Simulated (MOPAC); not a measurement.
# C6ClF5 (chloropentafluorobenzene): PM7-HH

We compute a structure relaxation of C6ClF5 (chloropentafluorobenzene). 

The calculation is run with MOPAC 23.2.5.

4 further runs of the same task are left out: 4 set aside as unsound or not needed.

**Experimental background.**

CRC Handbook of Chemistry and Physics quotes, for the gas at 298.15 K: heat of formation -193.4 kcal/mol.

How close the calculation comes is told below.

## Step 1: The molecule

C6ClF5 has 12 atoms, charge 0, and is taken as a singlet. As SMILES, `Fc1c(F)c(F)c(Cl)c(F)c1F`. All atoms were displaced at random from a relaxed shape. The run starts from this shape.

Bond lengths: F1–C2 1.369 Å, C2–C3 1.391 Å, C3–F4 1.342 Å, C3–C5 1.410 Å, C5–F6 1.316 Å, C5–C7 1.371 Å, C7–Cl8 1.694 Å, C7–C9 1.404 Å, C9–F10 1.343 Å, C2–C11 1.405 Å, C9–C11 1.373 Å, C11–F12 1.317 Å. Some angles: F1–C2–C3 120.2°, F1–C2–C11 119.5°, C3–C2–C11 120.2°, C2–C3–F4 120.2°, C2–C3–C5 119.5°, F4–C3–C5 120.2°, C3–C5–F6 117.9°, C3–C5–C7 120.7°, F6–C5–C7 121.4°, C5–C7–Cl8 120.6°.

## Step 2: A geometry optimisation at PM7-HH

job.mop

```
PM7-HH SINGLET GNORM=0.02 DISP GRADIENTS CYCLES=300 MULLIK EF THREADS=1 AUX(PRECISION=6)
job C6ClF5

F     -0.382855 1    -1.970032 1    -1.933172 1
C     -0.191415 1    -0.996684 1    -0.989050 1
C     -0.953204 1     0.166462 1    -1.017864 1
F     -1.830841 1     0.373582 1    -2.011412 1
C     -0.730954 1     1.165997 1    -0.047951 1
F     -1.455533 1     2.262179 1    -0.115656 1
C      0.181387 1     0.974259 1     0.957097 1
Cl     0.425795 1     2.162718 1     2.139793 1
C      0.918561 1    -0.219904 1     0.980566 1
F      1.815461 1    -0.426064 1     1.958512 1
C      0.746130 1    -1.202318 1     0.037489 1
F      1.441798 1    -2.319482 1     0.078461 1
```

Launch:

```
$ mopac job.mop
```

job.out:

```text
MOPAC v23.2.5
PM7-HH CALCULATION RESULTS
[...]
 *  GNORM      - EXIT WHEN GRADIENT NORM DROPS BELOW 0.020
[...]
           Empirical Formula: C6 F5 Cl  =    12 atoms
      MOLECULAR POINT GROUP   :   C2v
[...]
 CYCLE:     1 TIME:   0.016 TIME LEFT:  2.00D  GRAD.:   128.949 HEAT: -198.0653
[...]
 CYCLE:    41 TIME:   0.008 TIME LEFT:  2.00D  GRAD.:     0.018 HEAT: -201.7857
[...]
     SCF FIELD WAS ACHIEVED
[...]
                              SUM =       -201.78565 KCAL/MOL = FINAL HEAT OF FORMATION
          TOTAL ENERGY            =      -3331.35060 EV
          ELECTRONIC ENERGY       =     -12614.17871 EV
          CORE-CORE REPULSION     =       9282.82811 EV
          COSMO AREA              =        171.02 SQUARE ANGSTROMS
          COSMO VOLUME            =        170.95 CUBIC ANGSTROMS
          GRADIENT NORM           =          0.01822          =       0.00526 PER ATOM
          IONIZATION POTENTIAL    =         10.644662 EV
          HOMO LUMO ENERGIES (EV) =        -10.645 -1.681
          NO. OF FILLED LEVELS    =         33
          MOLECULAR WEIGHT        =        202.5110         POINT GROUP:  C2v
[...]
                             CARTESIAN COORDINATES
   1    F       -0.379767032    -1.937273888    -1.909368921
   2    C       -0.198358498    -1.010336305    -0.993279953
   3    C       -0.941500979     0.173284718    -1.037677886
   4    F       -1.824410132     0.362642186    -1.995790861
   5    C       -0.743802824     1.155093677    -0.060989026
   6    F       -1.447465361     2.267245708    -0.108226104
   7    C        0.188623323     0.964576447     0.957971990
   8   Cl        0.421332185     2.150164500     2.128699300
   9    C        0.926043427    -0.218090202     0.997600816
  10    F        1.809019320    -0.409885608     1.955687262
  11    C        0.737546115    -1.207364870     0.026847764
  12    F        1.438303659    -2.321027460     0.073291280
[...]
              NET ATOMIC CHARGES AND DIPOLE CONTRIBUTIONS
  ATOM NO.   TYPE          CHARGE      No. of ELECS.   s-Pop       p-Pop       d-Pop
    1          F          -0.083006        7.0830     1.96692     5.11608
    2          C           0.105570        3.8944     1.08798     2.80645
    3          C           0.064450        3.9355     1.08570     2.84985
    4          F          -0.083430        7.0834     1.96698     5.11645
    5          C           0.131140        3.8689     1.08486     2.78400
    6          F          -0.090640        7.0906     1.96623     5.12441
    7          C          -0.116417        4.1164     1.08474     3.03167
    8         Cl           0.050843        6.9492     1.98108     4.95979     0.00829
    9          C           0.131118        3.8689     1.08483     2.78405
   10          F          -0.090648        7.0906     1.96623     5.12442
   11          C           0.064451        3.9355     1.08569     2.84986
   12          F          -0.083431        7.0834     1.96699     5.11644
 DIPOLE           X         Y         Z       TOTAL
 POINT-CHG.     0.097     0.492     0.485     0.698
 HYBRID        -0.070    -0.355    -0.350     0.503
 SUM            0.027     0.137     0.135     0.194
[...]
 * JOB ENDED NORMALLY *
[...]
```

Wall time 0.46 s (1 thread of Arm Neoverse N1, shared host).

Steps, from the record of the run:

| step | energy from the first frame kept (eV) | largest force (eV/Å) |
| --- | --- | --- |
| 0 | 0.0000 | 2.9118 |
| 2 | -0.1435 | 0.9278 |
| 4 | -0.1562 | 0.5016 |
| 6 | -0.1602 | 0.1932 |
| 8 | -0.1610 | 0.0802 |
| 10 | -0.1608 | 0.1424 |
| 12 | -0.1610 | 0.1121 |
| 14 | -0.1609 | 0.1404 |
| 16 | -0.1610 | 0.1180 |
| 18 | -0.1612 | 0.0450 |
| 20 | -0.1613 | 0.0233 |
| 22 | -0.1613 | 0.0048 |
| 24 | -0.1613 | 0.0033 |
| 26 | -0.1613 | 0.0019 |
| 28 | -0.1613 | 0.0016 |
| 30 | -0.1613 | 0.0011 |
| 32 | -0.1613 | 0.0010 |
| 34 | -0.1613 | 0.0007 |
| 36 | -0.1613 | 0.0005 |
| 38 | -0.1613 | 0.0007 |
| 40 | -0.1613 | 0.0004 |

After the run. Bond lengths: F1–C2 1.316 Å, C2–C3 1.398 Å, C3–F4 1.317 Å, C3–C5 1.399 Å, C5–F6 1.317 Å, C5–C7 1.394 Å, C7–Cl8 1.682 Å, C7–C9 1.394 Å, C9–F10 1.317 Å, C2–C11 1.398 Å, C9–C11 1.399 Å, C11–F12 1.317 Å. Some angles: F1–C2–C3 120.1°, F1–C2–C11 120.1°, C3–C2–C11 119.9°, C2–C3–F4 120.1°, C2–C3–C5 119.8°, F4–C3–C5 120.1°, C3–C5–F6 119.5°, C3–C5–C7 120.6°, F6–C5–C7 119.9°, C5–C7–Cl8 120.3°.

## Step 3: Outcome

Level: PM7-HH.

```
               quantity            value
total energy at the end    -122.42488 Eh
          dipole moment           0.19 D
            HOMO energy        -10.64 eV
            LUMO energy         -1.68 eV
          HOMO–LUMO gap          8.96 eV
      dispersion energy     -7.85 kJ/mol
      heat of formation  -201.8 kcal/mol
```

In words: At the final geometry: Bond lengths: F1–C2 1.316 Å, C2–C3 1.398 Å, C3–F4 1.317 Å, C3–C5 1.399 Å, C5–F6 1.317 Å, C5–C7 1.394 Å, C7–Cl8 1.682 Å, C7–C9 1.394 Å, C9–F10 1.317 Å, C2–C11 1.398 Å, C9–C11 1.399 Å, C11–F12 1.317 Å. Some angles: F1–C2–C3 120.1°, F1–C2–C11 120.1°, C3–C2–C11 119.9°, C2–C3–F4 120.1°, C2–C3–C5 119.8°, F4–C3–C5 120.1°, C3–C5–F6 119.5°, C3–C5–C7 120.6°, F6–C5–C7 119.9°, C5–C7–Cl8 120.3°. The optimisation took 40 steps and changed the energy by -0.161 eV. The measured heat of formation at 298 K is -193.4 kcal/mol (CRC Handbook of Chemistry and Physics); the method is off by -8.4 kcal/mol.
